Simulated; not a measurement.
# YSn3S6: from a guess to a relaxed structure, part 3 of 3

The task: take a trial cell of YSn3S6 to zero force and stress.

DFT PBE, scalar-relativistic, plane waves, PAW.

## (4) Final relaxation

The end of the coarse run is made exact in the group found at a tolerance of 0.06 Å and reduced to its primitive cell.

Input file input.yaml:

```yaml
crystal:
  lattice:
    - [-4.9450934948, 4.9450934948, 4.9450934948]
    - [4.9450934948, -4.9450934948, 4.9450934948]
    - [4.9450934948, 4.9450934948, -4.9450934948]
  atoms:
    - { symbol: "Y", position: [0.0, 0.0, 0.0] }
    - { symbol: Sn, position: [0.5, 0.0, 0.5] }
    - { symbol: Sn, position: [0.5, 0.5, 0.0] }
    - { symbol: Sn, position: [0.0, 0.5, 0.5] }
    - { symbol: S, position: [0.5, 0.75, 0.25] }
    - { symbol: S, position: [0.5, 0.25, 0.75] }
    - { symbol: S, position: [0.25, 0.75, 0.5] }
    - { symbol: S, position: [0.75, 0.25, 0.5] }
    - { symbol: S, position: [0.25, 0.5, 0.75] }
    - { symbol: S, position: [0.75, 0.5, 0.25] }
basis:
  ecutwfc: 420
kpoints:
  mp_grid: { grid: [6, 6, 6] }
hamiltonian:
  xc: pbe
scf:
  occupations: { method: gaussian, width: 0.1 }
output:
  forces: true
  stress: true
  eigenvalues: true
relax:
  adjacent_minimum: "off"
  f_tol: 0.01
  max_steps: 80
  cell: { stress_tol: 0.05 }
```

Run with:

```
$ dft run input.yaml --threads 1 --pin off --max-ram 2560MiB --backend cpu --events-out ev --progress --plain --runs-dir out
```

The program printed:

```text
Warning: RAYON_NUM_THREADS=1 ignored (pool sized by the plan → 1); use --threads N
Engine: dft, x86_64-unknown-linux-gnu
Pseudopotentials: kind: paw
Pseudopotential: Y, paw, valence charge 11, recommended cutoff 420 eV (normal), Y.paw
Pseudopotential: Sn, paw, valence charge 14, recommended cutoff 420 eV (normal), Sn.paw
Pseudopotential: S, paw, valence charge 6, recommended cutoff 420 eV (normal), S.paw
Functional definition: PBE
  parameter kappa = 0.804
  parameter beta = 0.06672455060314922
  exchange = pbe_x(kappa = kappa, mu = beta*pi^2/3)
  correlation = pbe_c(beta = beta)
Crystal: 10 atoms, lattice volume = 483.708 Å³
Basis set: ecut = 420 eV, 9453 PW (Γ), exchange–correlation on 120×120×120 points (8 copies of the dense FFT grid, shifted against one another)
Bands: 55, of which v1, the nominal top of the filled ones, is band 45 counted from 1 (44 counted from 0)
Symmetry: 48 space group operations
Space group: Im-3m (ITA 229), of the structure as read, at distance tolerance 7.8e-5 Å
k-points: 16 of 216
Non-local potential: Y, projectors of the file, l = 0: 3, l = 1: 2, l = 2: 2, l = 3: 1
Non-local potential: Sn, projectors of the file, l = 0: 2, l = 1: 2, l = 2: 2, l = 3: 2
Non-local potential: S, projectors of the file, l = 0: 2, l = 1: 2, l = 2: 2
PAW form: soft (Blöchl's): semilocal exchange-correlation on the pseudo side does not see the compensation charge
PAW one-centre angular grid: Y, 590 points (default); XC on 64 Gauss nodes
PAW one-centre angular grid: Sn, 590 points (default); XC on 64 Gauss nodes
PAW one-centre angular grid: S, 110 points (default); XC on 64 Gauss nodes
Initial density: superposition of atomic densities (neutral atoms: chi_scale 0, normalization atom), corrected by the library's trained network
Initial wavefunctions: pseudopotential atomic-orbital guess
Functional: x = pbe(κ = 0.804, μ = 0.2195149727645171), c = pbe(β = 0.06672455060314922)
SCF iter   1: F=—  HF=-27328.418598 eV  |F-HF|=—  |Δ(HF+E_count)|=         —  Δρ=1.71e-2  dr2=1.12e1  ethr=1.77e-3  ⟨swp⟩=6.2  Hψ=3539  notcnv=0
preconditioner: auto → LDOS  [metal: Δε(μ)=0.069 eV  Ē_g=6.412 eV  σ=0.100 eV  W_gap=0.36  n_scr=78 (ndim 8)  ℏωp=12.1 eV  f_vac=0.252  D(μ)=8.70/eV (n_scr^D=54)  β→1.0]
SCF iter   2: F=—  HF=-27327.236505 eV  |F-HF|=—  |Δ(HF+E_count)|=    1.18e0  Δρ=2.65e-2  dr2=1.42e1  ethr=1.77e-3  ⟨swp⟩=3.0  Hψ=1935  notcnv=0  defer=63
SCF iter   3: F=—  HF=-27326.918635 eV  |F-HF|=—  |Δ(HF+E_count)|=   3.18e-1  Δρ=4.03e-3  dr2=3.79e-1  ethr=1.77e-3  ⟨swp⟩=2.0  Hψ=963  notcnv=0  defer=62
SCF iter   4: F=—  HF=-27326.882163 eV  |F-HF|=—  |Δ(HF+E_count)|=   3.65e-2  Δρ=2.06e-3  dr2=2.65e-2  ethr=4.26e-4  ⟨swp⟩=2.6  Hψ=1181  notcnv=0  defer=27
SCF iter   5: F=—  HF=-27326.947575 eV  |F-HF|=—  |Δ(HF+E_count)|=   6.54e-2  Δρ=1.01e-2  dr2=2.37e0  ethr=2.98e-5  ⟨swp⟩=2.2  Hψ=1365  notcnv=0  defer=12
SCF iter   6: F=—  HF=-27326.947644 eV  |F-HF|=—  |Δ(HF+E_count)|=   6.91e-5  Δρ=4.84e-3  dr2=3.86e-1  ethr=2.98e-5  ⟨swp⟩=3.0  Hψ=1769  notcnv=0  defer=12
SCF iter   7: F=—  HF=-27326.923349 eV  |F-HF|=—  |Δ(HF+E_count)|=   2.43e-2  Δρ=3.69e-3  dr2=2.44e-1  ethr=2.98e-5  ⟨swp⟩=2.0  Hψ=1030  notcnv=0  defer=12
SCF iter   8: F=—  HF=-27326.897625 eV  |F-HF|=—  |Δ(HF+E_count)|=   2.57e-2  Δρ=1.13e-3  dr2=3.25e-2  ethr=2.98e-5  ⟨swp⟩=2.0  Hψ=1568  notcnv=0  defer=12
SCF iter   9: F=—  HF=-27326.895883 eV  |F-HF|=—  |Δ(HF+E_count)|=   1.74e-3  Δρ=2.82e-4  dr2=7.20e-4  ethr=2.98e-5  ⟨swp⟩=1.1  Hψ=843  notcnv=0  defer=12
SCF iter  10: F=—  HF=-27326.896581 eV  |F-HF|=—  |Δ(HF+E_count)|=   6.98e-4  Δρ=8.03e-4  dr2=1.47e-2  ethr=8.09e-7  ⟨swp⟩=2.1  Hψ=1627  notcnv=0  defer=12
SCF iter  11: F=—  HF=-27326.895990 eV  |F-HF|=—  |Δ(HF+E_count)|=   5.91e-4  Δρ=3.31e-4  dr2=2.73e-3  ethr=8.09e-7  ⟨swp⟩=2.0  Hψ=865  notcnv=0  defer=12
SCF iter  12: F=—  HF=-27326.895878 eV  |F-HF|=—  |Δ(HF+E_count)|=   1.12e-4  Δρ=7.73e-5  dr2=1.56e-4  ethr=8.09e-7  ⟨swp⟩=1.3  Hψ=847  notcnv=0  defer=12
SCF iter  13: F=—  HF=-27326.895862 eV  |F-HF|=—  |Δ(HF+E_count)|=   1.67e-5  Δρ=3.91e-5  dr2=3.85e-5  ethr=1.76e-7  ⟨swp⟩=1.0  Hψ=842  notcnv=0  defer=12
SCF iter  14: F=—  HF=-27326.895992 eV  |F-HF|=—  |Δ(HF+E_count)|=   1.30e-4  Δρ=5.16e-6  dr2=5.39e-7  ethr=4.33e-8  ⟨swp⟩=1.0  Hψ=879  notcnv=0  defer=12
SCF iter  15: F=-27326.895992 eV  HF=-27326.895992 eV  |F-HF|=4.75e-8  |Δ(HF+E_count)|=   2.25e-8  Δρ=1.57e-6  dr2=5.29e-8  ethr=1.12e-10  ⟨swp⟩=11.2  Hψ=3450  notcnv=0
SCF 1 converged in 15 iterations: F = -27326.895992 eV  dr2 = 5.29e-8
relax step   1: F+E_penalty+E_count = -27326.89599197 eV  Δ(F+E_penalty+E_count) = +0.000e0 eV  max|allowed force component| = 1.076e-17 eV/Å  Δτ_max = 0.0000 Å  P = +0.321 GPa  Ω = 483.708 Å³  (15 SCF iters, dr2 threshold 1.00e-7 eV, accepted)
Crystal: 10 atoms, lattice volume = 488.464 Å³
Basis set: ecut = 420 eV, 9597 PW (Γ), exchange–correlation on 120×120×120 points (8 copies of the dense FFT grid, shifted against one another)
Initial density: handed on by an earlier stage of this run
Initial wavefunctions: those handed on with the density
iter 1 solved again at ethr=5.12e-6 eV; its pass at ethr=3.10e-3 eV (dr2=4.56e-3 eV) is discarded
SCF iter   1: F=—  HF=-27326.901800 eV  |F-HF|=—  |Δ(HF+E_count)|=         —  Δρ=4.74e-4  dr2=4.45e-3  ethr=5.12e-6  ⟨swp⟩=2.1  Hψ=3928  notcnv=0
preconditioner: auto → LDOS  [metal: Δε(μ)=0.020 eV  Ē_g=5.500 eV  σ=0.100 eV  W_gap=0.11  n_scr=78 (ndim 8)  ℏωp=12.0 eV  f_vac=0.257  D(μ)=13.91/eV (n_scr^D=86)  β→1.0]
SCF iter   2: F=—  HF=-27326.901511 eV  |F-HF|=—  |Δ(HF+E_count)|=   2.90e-4  Δρ=7.39e-5  dr2=1.67e-5  ethr=5.00e-6  ⟨swp⟩=1.0  Hψ=880  notcnv=0
SCF iter   3: F=—  HF=-27326.901643 eV  |F-HF|=—  |Δ(HF+E_count)|=   1.32e-4  Δρ=2.23e-5  dr2=4.57e-6  ethr=2.89e-10  ⟨swp⟩=9.5  Hψ=4783  notcnv=0
SCF iter   4: F=—  HF=-27326.901642 eV  |F-HF|=—  |Δ(HF+E_count)|=   5.48e-7  Δρ=7.33e-6  dr2=4.48e-7  ethr=5.14e-9  ⟨swp⟩=2.0  Hψ=1497  notcnv=0
SCF iter   5: F=-27326.901642 eV  HF=-27326.901642 eV  |F-HF|=3.38e-8  |Δ(HF+E_count)|=   5.58e-8  Δρ=3.10e-6  dr2=6.42e-8  ethr=2.89e-10  ⟨swp⟩=5.3  Hψ=3232  notcnv=0
SCF 2 converged in 5 iterations: F = -27326.901642 eV  dr2 = 6.42e-8
relax step   2: F+E_penalty+E_count = -27326.90164207 eV  Δ(F+E_penalty+E_count) = -5.650e-3 eV  max|allowed force component| = 1.130e-17 eV/Å  Δτ_max = 0.0000 Å  P = +0.095 GPa  Ω = 488.464 Å³  energy of the carried Pulay correction = -4.888e-4 eV  (5 SCF iters, dr2 threshold 2.58e-7 eV, accepted)
Crystal: 10 atoms, lattice volume = 490.488 Å³
iter 1 solved again at ethr=8.84e-7 eV; its pass at ethr=3.10e-3 eV (dr2=7.87e-4 eV) is discarded
SCF iter   1: F=—  HF=-27326.901995 eV  |F-HF|=—  |Δ(HF+E_count)|=         —  Δρ=1.96e-4  dr2=7.61e-4  ethr=8.84e-7  ⟨swp⟩=2.1  Hψ=3899  notcnv=0
preconditioner: auto → LDOS  [metal: Δε(μ)=0.020 eV  Ē_g=5.491 eV  σ=0.100 eV  W_gap=0.11  n_scr=78 (ndim 8)  ℏωp=12.0 eV  f_vac=0.257  D(μ)=13.68/eV (n_scr^D=86)  β→1.0]
SCF iter   2: F=—  HF=-27326.901944 eV  |F-HF|=—  |Δ(HF+E_count)|=   5.09e-5  Δρ=3.20e-5  dr2=4.04e-6  ethr=8.55e-7  ⟨swp⟩=1.0  Hψ=880  notcnv=0
SCF iter   3: F=—  HF=-27326.902048 eV  |F-HF|=—  |Δ(HF+E_count)|=   1.04e-4  Δρ=9.43e-6  dr2=7.83e-7  ethr=2.53e-11  ⟨swp⟩=9.9  Hψ=4840  notcnv=0
SCF iter   4: F=—  HF=-27326.902048 eV  |F-HF|=—  |Δ(HF+E_count)|=   1.08e-7  Δρ=3.28e-6  dr2=7.75e-8  ethr=8.80e-10  ⟨swp⟩=2.0  Hψ=1499  notcnv=0
SCF iter   5: F=-27326.902048 eV  HF=-27326.902048 eV  |F-HF|=1.24e-8  |Δ(HF+E_count)|=   7.93e-9  Δρ=1.52e-6  dr2=2.11e-8  ethr=2.53e-11  ⟨swp⟩=5.0  Hψ=3414  notcnv=0
SCF 3 converged in 5 iterations: F = -27326.902048 eV  dr2 = 2.11e-8
relax step   3: F+E_penalty+E_count = -27326.90204808 eV  Δ(F+E_penalty+E_count) = -4.060e-4 eV  max|allowed force component| = 7.864e-18 eV/Å  Δτ_max = 0.0000 Å  P = +0.003 GPa  Ω = 490.488 Å³  energy of the carried Pulay correction = -6.954e-4 eV  (5 SCF iters, dr2 threshold 2.25e-8 eV, accepted)
Initial wavefunctions: pseudopotential atomic-orbital guess (no wavefunctions were taken with the density)
iter 1 solved again at ethr=3.16e-7 eV; its pass at ethr=3.10e-3 eV (dr2=2.81e-4 eV) is discarded
SCF iter   1: F=—  HF=-27326.902625 eV  |F-HF|=—  |Δ(HF+E_count)|=         —  Δρ=9.25e-6  dr2=1.18e-7  ethr=3.16e-7  ⟨swp⟩=3.2  Hψ=5742  notcnv=0
eigensolver tolerance schedule: the retry pair's looser diagonalisation over-reported the residual by 2381.11 of it (diagonalisation noise at 0.32 of the residual, at the tolerance the schedule requests for it); recorded, not acted on — ethr = c·dr2/N_el stays at c = 1.0e-1
preconditioner: auto → LDOS  [metal: Δε(μ)=0.020 eV  Ē_g=5.493 eV  σ=0.100 eV  W_gap=0.11  n_scr=78 (ndim 8)  ℏωp=12.0 eV  f_vac=0.257  D(μ)=13.44/eV (n_scr^D=86)  β→1.0]
SCF iter   2: F=—  HF=-27326.902737 eV  |F-HF|=—  |Δ(HF+E_count)|=   1.12e-4  Δρ=3.68e-6  dr2=5.13e-8  ethr=1.33e-10  ⟨swp⟩=4.2  Hψ=2702  notcnv=0
SCF iter   3: F=—  HF=-27326.902737 eV  |F-HF|=—  |Δ(HF+E_count)|=   3.32e-8  Δρ=9.91e-7  dr2=8.06e-9  ethr=5.76e-11  ⟨swp⟩=2.0  Hψ=1349  notcnv=0
SCF iter   4: F=—  HF=-27326.902737 eV  |F-HF|=—  |Δ(HF+E_count)|=   9.91e-9  Δρ=3.38e-7  dr2=1.09e-9  ethr=9.06e-12  ⟨swp⟩=2.0  Hψ=1521  notcnv=0
SCF iter   5: F=—  HF=-27326.902737 eV  |F-HF|=—  |Δ(HF+E_count)|=  6.55e-11  Δρ=1.32e-7  dr2=1.56e-10  ethr=1.22e-12  ⟨swp⟩=2.1  Hψ=1547  notcnv=0
SCF iter   6: F=-27326.902737 eV  HF=-27326.902737 eV  |F-HF|=5.09e-11  |Δ(HF+E_count)|=  9.82e-11  Δρ=6.76e-8  dr2=5.92e-11  ethr=1.00e-12  ⟨swp⟩=5.9  Hψ=3086  notcnv=0
SCF 4 converged in 6 iterations: F = -27326.902737 eV  dr2 = 5.92e-11
relax step   4: F+E_penalty+E_count = -27326.90273689 eV  Δ(F+E_penalty+E_count) = -6.888e-4 eV  max|allowed force component| = 7.459e-18 eV/Å  Δτ_max = 0.0000 Å  P = +0.002 GPa  Ω = 490.488 Å³  stress off target by 2.35e-3 GPa  SCF on the basis re-selected at this cell (its energy is not comparable with the rows above)  (6 SCF iters)
basis re-selected at this cell: Δ(F+E_penalty+E_count) = -6.888e-4 eV, ΔP = -0.000 GPa vs the last step (what re-selecting the basis moved, of the pressure what is left beyond the Pulay correction that the steps carried, after the strain that the cell walked since its last selection, with what the two solves' SCF thresholds leave and, on support functions, any second-order correction that the steps lacked; it is no measure of the basis error at this ecutwfc). This SCF's stress stands 2.35e-3 GPa from its target on what of the cell is left free (relax.cell.stress_tol is 5.00e-2 GPa) and its largest allowed force component is 7.46e-18 eV/Å (relax.f_tol is 1.00e-2 eV/Å): within both
SCF converged after 6 iterations
Free energy (F): -27326.902737 eV
Harris-Foulkes:  -27326.902737 eV  (|F-HF|=5.09e-11)
Internal energy: -27326.835539 eV  (E = F + TS)
E sigma→0 (E₀):  -27326.869138 eV
Entropy (-TS):   -0.067198 eV (-6.720 meV/atom)
Fermi energy:    0.996215 eV
--- Per-component energies (eV) ---
  E_band       = -1032.353935
  E_kinetic    = 1479.216377
  E_local      = -8339.991570  (includes V_loc(G=0)·N_el)
  E_nonlocal   = 128.688603
  E_hartree    = 3923.000853
  E_xc         = -1887.091302
  E_vxc        = -989.328576  (∫ρ·V_xc dr)
  E_paw        = -18841.142757  (= ΣΔE_a)
  E_vpaw       = -1156.940333  (= ΣTr[D̂ρ^β])
  E_aug_tail   = 0.000013  (compensation charges beyond the density's cutoff)
  E_ewald      = -3789.515755
  E_smearing   = -0.067198  (= −TS)
  E_closure    = 0.000000  (closes the sum)
  Σ components = -27326.902737   (vs F -27326.902737, Δ=0.00e0)
--- Forces (eV/Å), atoms counted from 1 ---
  atom   1  Y     -0.00000000     0.00000000     0.00000000
  atom   2  Sn     0.00000000    -0.00000000     0.00000000
  atom   3  Sn     0.00000000    -0.00000000     0.00000000
  atom   4  Sn     0.00000000    -0.00000000     0.00000000
  atom   5  S      0.00000000     0.00000000    -0.00000000
  atom   6  S      0.00000000    -0.00000000    -0.00000000
  atom   7  S     -0.00000000    -0.00000000     0.00000000
  atom   8  S     -0.00000000    -0.00000000     0.00000000
  atom   9  S      0.00000000     0.00000000     0.00000000
  atom  10  S     -0.00000000     0.00000000     0.00000000
  max |Σ_I F_I| component: 5.20e-18 eV/Å
--- Stress (GPa, compression-positive) ---
        0.002352      -0.000000       0.000000
       -0.000000       0.002352       0.000000
        0.000000      -0.000000       0.002352
  P = ⅓ Tr σ = 0.0024 GPa (0.024 kbar)
--- Band table (eV; the first three rows and the last of 16) ---
  k-point 0: bands = ["-45.3139", "-25.0941", "-25.0941", "-25.0941", "-20.4933", "-20.4870", "-20.4870", "-20.4592", "-20.4592", "-20.4356", "-20.3899", "-20.3899", "-20.3899", "-20.3898", "-20.3898", "-20.3898", "-20.2996", "-20.2996", "-20.2996", "-11.6704", "-10.6544", "-10.6544", "-10.6544", "-10.4451", "-10.4451", "-6.1601", "-6.1601", "-3.4140", "-3.4140", "-3.4140", "-2.4692", "-0.7447", "-0.7447", "-0.7447", "-0.7144", "-0.7144", "-0.7144", "0.2285", "0.2285", "0.2285", "0.2520", "0.5987", "0.8533", "0.8533", "0.8533", "1.1225", "1.1225", "1.2343", "1.2343", "1.2343", "2.9834", "2.9834", "2.9834", "3.8315", "3.8315"]
  k-point 1: bands = ["-45.3139", "-25.0941", "-25.0941", "-25.0941", "-20.4927", "-20.4870", "-20.4863", "-20.4598", "-20.4583", "-20.4372", "-20.3899", "-20.3899", "-20.3899", "-20.3898", "-20.3898", "-20.3898", "-20.2997", "-20.2997", "-20.2997", "-11.6373", "-10.8532", "-10.7160", "-10.6544", "-10.3651", "-10.2654", "-6.2728", "-6.1164", "-3.8582", "-3.4108", "-3.1613", "-1.9331", "-0.9862", "-0.9805", "-0.7169", "-0.6848", "-0.4100", "-0.4030", "-0.1813", "0.1566", "0.1779", "0.3866", "0.6504", "0.7820", "0.8470", "0.9008", "1.1250", "1.1313", "1.2345", "1.2345", "1.2348", "2.9704", "2.9781", "3.0817", "3.0932", "3.5533"]
  k-point 2: bands = ["-45.3139", "-25.0941", "-25.0941", "-25.0941", "-20.4916", "-20.4868", "-20.4848", "-20.4611", "-20.4559", "-20.4412", "-20.3899", "-20.3898", "-20.3898", "-20.3898", "-20.3898", "-20.3898", "-20.2997", "-20.2997", "-20.2997", "-11.5430", "-11.1041", "-10.7900", "-10.6546", "-10.2530", "-10.0802", "-6.4717", "-6.0060", "-4.4025", "-3.4041", "-2.5469", "-1.3404", "-1.1530", "-0.9240", "-0.8586", "-0.6347", "-0.6131", "-0.0597", "-0.0354", "0.0178", "0.0912", "0.3349", "0.5807", "0.7342", "0.8502", "0.9791", "1.1162", "1.1591", "1.2278", "1.2353", "1.2360", "1.9764", "2.9448", "3.0977", "3.1524", "3.4239"]
  k-point 15: bands = ["-45.3139", "-25.0941", "-25.0941", "-25.0941", "-20.4919", "-20.4919", "-20.4801", "-20.4717", "-20.4429", "-20.4429", "-20.3898", "-20.3898", "-20.3898", "-20.3898", "-20.3898", "-20.3898", "-20.2996", "-20.2996", "-20.2996", "-11.3402", "-11.3402", "-10.6550", "-10.6550", "-10.6550", "-9.6487", "-7.3943", "-4.0206", "-4.0206", "-3.3955", "-3.3955", "-3.3955", "-0.9722", "-0.9722", "-0.9722", "-0.6694", "-0.6694", "-0.6694", "0.5700", "0.5700", "0.5700", "0.5998", "0.8244", "0.8244", "0.8244", "1.1067", "1.1067", "1.2325", "1.2325", "1.2325", "1.8675", "1.8675", "2.7665", "2.7665", "2.7665", "4.4489"]
--- Relaxed structure (3 steps of the walk, 3 accepted, 1 SCFs on fresh bases) ---
  F+E_penalty+E_count = -27326.90273689 eV   max|allowed force component| = 7.459e-18 eV/Å   (the final SCF, on the basis selected at the relaxed cell)
  cell:  # Å, volume = 490.4875 Å³
    - [-4.968088583408962, 4.968088583408962, 4.968088583408962]
    - [4.968088583408962, -4.968088583408962, 4.968088583408962]
    - [4.968088583408962, 4.968088583408962, -4.968088583408962]
  atoms:
    - { symbol: Y, position: [-5.284117637685984e-36, 1.2131411150435983e-35, 6.583594743882754e-36] }
    - { symbol: Sn, position: [0.5, -6.748138283251212e-36, 0.5] }
    - { symbol: Sn, position: [0.5, 0.5, -2.729209596002655e-35] }
    - { symbol: Sn, position: [-3.2574640584763577e-35, 0.5, 0.5] }
    - { symbol: S, position: [0.5, 0.75, 0.25] }
    - { symbol: S, position: [0.5, 0.25, 0.75] }
    - { symbol: S, position: [0.25, 0.75, 0.5] }
    - { symbol: S, position: [0.75, 0.25, 0.5] }
    - { symbol: S, position: [0.25, 0.5, 0.75] }
    - { symbol: S, position: [0.75, 0.5, 0.25] }
```

Wall time 1.7 min (1 thread of Intel Xeon Platinum 8488C (Sapphire Rapids), shared host); peak memory 0.95 GiB.

The steps of the relaxation:

```csv
step,energy from step 1 (eV/cell),largest force component (eV/Å),pressure (GPa),volume (Å³)
1,0.0000,0.0000,0.32,483.71
2,-0.0056,0.0000,0.09,488.46
3,-0.0061,0.0000,0.00,490.49
4,-0.0067,0.0000,0.00,490.49
```

Step 1 is the start. Step 4 repeats the geometry before it on a plane-wave basis chosen anew for that cell, so its energy need not be comparable with the rows above.

Lengths and angles in the start's conventional setting:

|  | before | after | change |
| --- | --- | --- | --- |
| a (Å) | 9.890 | 9.936 | +0.5 % |
| b (Å) | 9.890 | 9.936 | +0.5 % |
| c (Å) | 9.890 | 9.936 | +0.5 % |
| volume (Å³/atom) | 48.37 | 49.05 | +1.4 % |
| shortest distance (Å) | 2.473 | 2.484 | +0.5 % |
| space group (0.01 Å) | Im-3m | Im-3m | same |

Forces and stress were held to the start's 48 operations: a distortion of lower symmetry was not tested.

## (5) Variant: ecutrho_ratio 8, mixing.algorithm broyden, mixing.beta 0.1, dr2_threshold 1.0e-09

input.yaml, as its differences from that of step 4:

```diff
@@ -2,5 +2,5 @@
   lattice:
-    - [-4.9450934948, 4.9450934948, 4.9450934948]
-    - [4.9450934948, -4.9450934948, 4.9450934948]
-    - [4.9450934948, 4.9450934948, -4.9450934948]
+    - [-4.9680885834, 4.9680885834, 4.9680885834]
+    - [4.9680885834, -4.9680885834, 4.9680885834]
+    - [4.9680885834, 4.9680885834, -4.9680885834]
   atoms:
@@ -18,2 +18,3 @@
   ecutwfc: 420
+  ecutrho_ratio: 8
 kpoints:
@@ -24,10 +25,7 @@
   occupations: { method: gaussian, width: 0.1 }
+  mixing: { algorithm: broyden, beta: 0.1 }
+  convergence: { dr2_threshold: 1.0e-09 }
 output:
   forces: true
+  eigenvalues: true
   stress: true
-  eigenvalues: true
-relax:
-  adjacent_minimum: "off"
-  f_tol: 0.01
-  max_steps: 80
-  cell: { stress_tol: 0.05 }
```

Run with:

```
$ dft run input.yaml --threads 1 --pin off --max-ram 2560MiB --backend cpu --events-out ev --progress --plain --runs-dir out
```

The program printed (excerpt; [...] marks lines left out):

```text
Warning: RAYON_NUM_THREADS=1 ignored (pool sized by the plan → 1); use --threads N
[...]
[... 5 set-up lines as earlier in the session ...]
[...]
Crystal: 10 atoms, lattice volume = 490.488 Å³
[...]
  atom   5  S     -0.00000000     0.00000000     0.00000000
  atom   6  S     -0.00000000    -0.00000000     0.00000000
  atom   7  S      0.00000000     0.00000000     0.00000000
  atom   8  S     -0.00000000     0.00000000     0.00000000
[...]
--- Stress (GPa, compression-positive) ---
        0.002359      -0.000000      -0.000000
       -0.000000       0.002359       0.000000
       -0.000000      -0.000000       0.002359
  P = ⅓ Tr σ = 0.0024 GPa (0.024 kbar)
--- Band table (eV; the first three rows and the last of 16) ---
[...]
```

It took 69 s on 1 thread of Intel Xeon Platinum 8488C (Sapphire Rapids), shared host; peak memory 1.4 GiB.

| run | ending | energy change | pressure (GPa) | gap (eV) | force (eV/Å) | cycles | time |
| --- | --- | --- | --- | --- | --- | --- | --- |
| step 4 | converged | 0 | 0.0 | 0.00 | 0.00 | - | 1.7 min |
| variant | converged | 0.0 meV/atom | 0.0 | 0.00 | 0.00 | 38 | 69 s |

Changing the numerical grids, mixing and convergence setting hardly moves the energy: 0.0 meV/atom.

## (6) Outcome

What follows sums up all 3 parts. Changes of volume or cell count from the first structure of part 1.

```
                              quantity                                                                      value
symmetry at the end (tolerance 0.05 Å)                                                space group Im-3m (No. 229)
                     conventional cell  a = 9.936 Å, b = 9.936 Å, c = 9.936 Å, α = 90.00°, β = 90.00°, γ = 90.00°
                                volume                                                              49.05 Å³/atom
     energy over the elements, grey Sn                                                              +0.68 eV/atom
                       gap on the mesh                                                               none (metal)
```

What this shows: The symmetry goes from space group Im-3 (No. 204) to space group Im-3m (No. 229), and the volume per atom grows by 59.6 % from the first guess. The formation energy is positive, so the separate elements lie lower. No finished test with a distortion of lower symmetry is shown, so the end may be a saddle point. The final runs have no spin polarisation, so no magnetic state was tried and one may lie lower. Where forces pass 15 eV/Å atoms stand far too close, the PAW spheres overlap strongly and those numbers are rough.
